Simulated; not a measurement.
# GaAs (singlet): wave-function methods side by side, cc-pVTZ, part 2 of 2

Gaussian basis; cc-pVTZ, core rule «outside noble gas», up to 28 orbitals frozen. The steps go on from the part before.

**11. CASSCF and MRCISD+Q(relaxed), 8 electrons in 8 orbitals**

Input file in.yaml:

```yaml
crystal:
  periodic: [false, false, false]
  atoms:
    - {symbol: Ga, position_ang: [0.000000, 0.000000, 0.000000]}
    - {symbol: As, position_ang: [0.000000, 0.000000, 2.171900]}
basis:
  gaussian: {orbitals: cc-pVTZ}
correlation: {method: fic_mrcisd_q_relaxed, electrons: outside_noble_gas, active_space: {window: {electrons: 8, orbitals: 8}, shells: [{species: As, l: s, shell: 4}, {species: As, l: p, shell: 4}, {species: Ga, l: s, shell: 4}, {species: Ga, l: p, shell: 4}]}}
```

Command:

```sh
dft run in.yaml --threads 2 --pin off --events-out ev --progress --plain --max-ram 16896MiB --backend cuda --devices 0, --max-vram 18GiB
```

Log (excerpt; [...] marks lines left out):

```text
Functional definition: HF
  name "HF"
  cite "Fock, Z. Phys. 61, 126 (1930) doi:10.1007/BF01340294"
  parent pbe
[...]
947 factors; integrals over basis functions are off by at most 2.0e-7 eV
[...]
mean field -113129.88016486 eV, -4157.4464138716 hartree, gradient 1.7e-6 eV, S^2 0.000000; 13 other end points of the search recorded, 0 dependent functions left out; unrestricted orbitals would lower it
reference -113129.88016486 eV, -4157.4464138716 hartree; 32, 32 occupied and 54, 54 virtual orbitals, 947 factors
state -113132.41350224 eV, -4157.5395123032 hartree
contracted CI cycle   1: correlation -0.00000000 eV, -0.0000000000 hartree, residual 1.33e1 eV
contracted CI cycle   2: correlation -3.13668622 eV, -0.1152710926 hartree, residual 2.74e0 eV
contracted CI cycle   3: correlation -3.27790739 eV, -0.1204608747 hartree, residual 8.15e-1 eV
[...]
contracted CI cycle   5: correlation -3.29241259 eV, -0.1209939310 hartree, residual 2.07e-1 eV
contracted CI cycle   6: correlation -3.29346542 eV, -0.1210326217 hartree, residual 1.17e-1 eV
contracted CI cycle   7: correlation -3.29376015 eV, -0.1210434529 hartree, residual 7.03e-2 eV
contracted CI cycle   8: correlation -3.29386335 eV, -0.1210472456 hartree, residual 3.67e-2 eV
contracted CI cycle   9: correlation -3.29389095 eV, -0.1210482598 hartree, residual 1.92e-2 eV
contracted CI cycle  10: correlation -3.29389841 eV, -0.1210485341 hartree, residual 8.89e-3 eV
contracted CI cycle  11: correlation -3.29390003 eV, -0.1210485934 hartree, residual 4.49e-3 eV
contracted CI cycle  12: correlation -3.29390042 eV, -0.1210486076 hartree, residual 2.12e-3 eV
contracted CI cycle  13: correlation -3.29390051 eV, -0.1210486110 hartree, residual 1.01e-3 eV
state -113132.41350224 eV, -4157.5395123032 hartree; corrected -113135.96144291 eV, -4157.6698967179 hartree
Total energy: -113135.96144291 eV, -4157.6698967179 hartree
Checks for a lower state left out: starts, orbital_swaps
```

Run time: 4.9 s. Hardware: 1 × H100 (card shared with other runs) with 2 threads of AMD EPYC 7R13, shared host; peak host memory 0.87 GiB.

From the report: 1,284 determinants; active occupations 1.99, 1.91, 1.91, 1.86, 0.14, 0.08, 0.08, 0.01.

**12. CASSCF and NEVPT2, 8 electrons in 8 orbitals**

Input file in.yaml:

```yaml
crystal:
  periodic: [false, false, false]
  atoms:
    - {symbol: Ga, position_ang: [0.000000, 0.000000, 0.000000]}
    - {symbol: As, position_ang: [0.000000, 0.000000, 2.171900]}
basis:
  gaussian: {orbitals: cc-pVTZ}
correlation: {method: sc_nevpt2, electrons: outside_noble_gas, active_space: {window: {electrons: 8, orbitals: 8}, shells: [{species: As, l: s, shell: 4}, {species: As, l: p, shell: 4}, {species: Ga, l: s, shell: 4}, {species: Ga, l: p, shell: 4}]}}
```

Command:

```sh
dft run in.yaml --threads 1 --pin off --events-out ev --progress --plain --max-ram 2816MiB --backend cpu
```

Log (excerpt; [...] marks lines left out):

```text
Functional definition: HF
  name "HF"
  cite "Fock, Z. Phys. 61, 126 (1930) doi:10.1007/BF01340294"
  parent pbe
[...]
947 factors; integrals over basis functions are off by at most 2.0e-7 eV
[...]
mean field -113129.88016486 eV, -4157.4464138716 hartree, gradient 1.7e-6 eV, S^2 0.000000; 13 other end points of the search recorded, 0 dependent functions left out; unrestricted orbitals would lower it
reference -113129.88016486 eV, -4157.4464138716 hartree; 32, 32 occupied and 54, 54 virtual orbitals, 947 factors
state -113132.41350224 eV, -4157.5395123032 hartree
state -113132.41350224 eV, -4157.5395123032 hartree; corrected -113135.20108938 eV, -4157.6419542413 hartree
Total energy: -113135.20108938 eV, -4157.6419542413 hartree
Checks for a lower state left out: starts, orbital_swaps
```

Run time: 18 s. Hardware: 1 thread of AMD EPYC 7R13, shared host.

From the report: 1,284 determinants; active occupations 1.99, 1.91, 1.91, 1.86, 0.14, 0.08, 0.08, 0.01.

**13. How many determinants matter**

Natural occupations of the CASSCF valence state about the gap (report; correlated orbitals 1 to 8): 1.988, 1.914, 1.914, 1.863, 0.140, 0.085, 0.085, 0.012. The count of effectively unpaired electrons, Σ n²(2 − n)², is 0.24; a single determinant of this spin has 0.

**14. Misses and costs**

The yardstick is RCCSDTQ, where the cluster series has nearly closed. Rows without a time are mean-field rows or come out of runs for another level: lower rungs of the coupled-cluster runs, CASSCF and MRCISD of the multireference runs, or the Hartree-Fock search.

Differences are taken before rounding.

```
                   method  energy from the lowest RHF (meV)  from RCCSDTQ (meV)         time
                      RHF                               0.0             +6080.6             
                     RMP2                           -5091.8              +988.7             
                    RCCSD                           -5580.6              +499.9             
                 RCCSD(T)                           -6008.6               +71.9         29 s
                  BCCD(T)                           -6005.0               +75.5         32 s
                   RCCSDT                           -6031.7               +48.8             
                RCCSDT(Q)                           -6087.8                -7.2         52 s
                  RCCSDTQ                           -6080.6                   0   34 s (GPU)
           CASSCF valence                           -2533.4             +3547.2             
           NEVPT2 valence                           -5321.0              +759.6         18 s
           MRCISD valence                           -5807.2              +273.4             
         MRCISD+Q valence                           -6056.0               +24.5  4.2 s (GPU)
MRCISD+Q(relaxed) valence                           -6081.3                -0.8  4.9 s (GPU)
```

Some runs used a GPU and others CPU threads alone; cost is compared among the CPU runs only.

Among the levels timed on like hardware, those that no quicker one beats, quickest first: NEVPT2 valence (18 s, +759.6 meV); RCCSD(T) (29 s, +71.9 meV); RCCSDT(Q) (52 s, -7.2 meV).

Not comparable, so not listed: CISD (they don't share determinant, frozen orbitals or solution with the rows shown, or repeat one).

Left out of the table: UHF, UMP2, UCCSD, UCCSD(T), UCCSDT, UCCSDT(Q) (another determinant or state than the rows shown). UCCSDT(Q) lies 0.36 eV below the table's zero, so the state tabled may not be the lowest.

The RHF row is the lowest such solution found; the determinant under the restricted MP2 and coupled-cluster rows lies 0.08 eV higher.

**15. Results**

The summary covers parts 1 to 2.

```
                              quantity                                                   value
           RCCSDTQ from the RHF energy                                              -6.0806 eV
                     RMP2 from RCCSDTQ                                              +988.7 meV
                    RCCSD from RCCSDTQ                                              +499.9 meV
                 RCCSD(T) from RCCSDTQ                                               +71.9 meV
                RCCSDT(Q) from RCCSDTQ                                                -7.2 meV
           NEVPT2 valence from RCCSDTQ                                              +759.6 meV
         MRCISD+Q valence from RCCSDTQ                                               +24.5 meV
MRCISD+Q(relaxed) valence from RCCSDTQ                                                -0.8 meV
     levels within 1 kcal/mol (43 meV)  RCCSDT(Q), MRCISD+Q valence, MRCISD+Q(relaxed) valence
                         T1 diagnostic                                                   0.040
        effectively unpaired electrons                                                    0.24
```

In words: RCCSD(T) misses by +71.9 meV, 1.2 % of the correlation energy. The occupations show static correlation (0.24 effectively unpaired electrons where one determinant has 0). Of the multireference levels listed MRCISD+Q(relaxed) valence comes nearest in total energy (-0.8 meV), which doesn't show that its space is the better one. Coupled cluster took another determinant than the lowest Hartree-Fock one. These misses are within one basis, not against nature.

The restricted and unrestricted ladders end 0.35 eV apart at CCSDT(Q), which points to two states or an unsound top rung; rows of one don't measure the error of the other.

For cost: RCCSDT(Q) gets within 7.2 meV in 52 s; the quickest level in the cost chart, NEVPT2 valence, takes 18 s and misses by 759.6 meV.
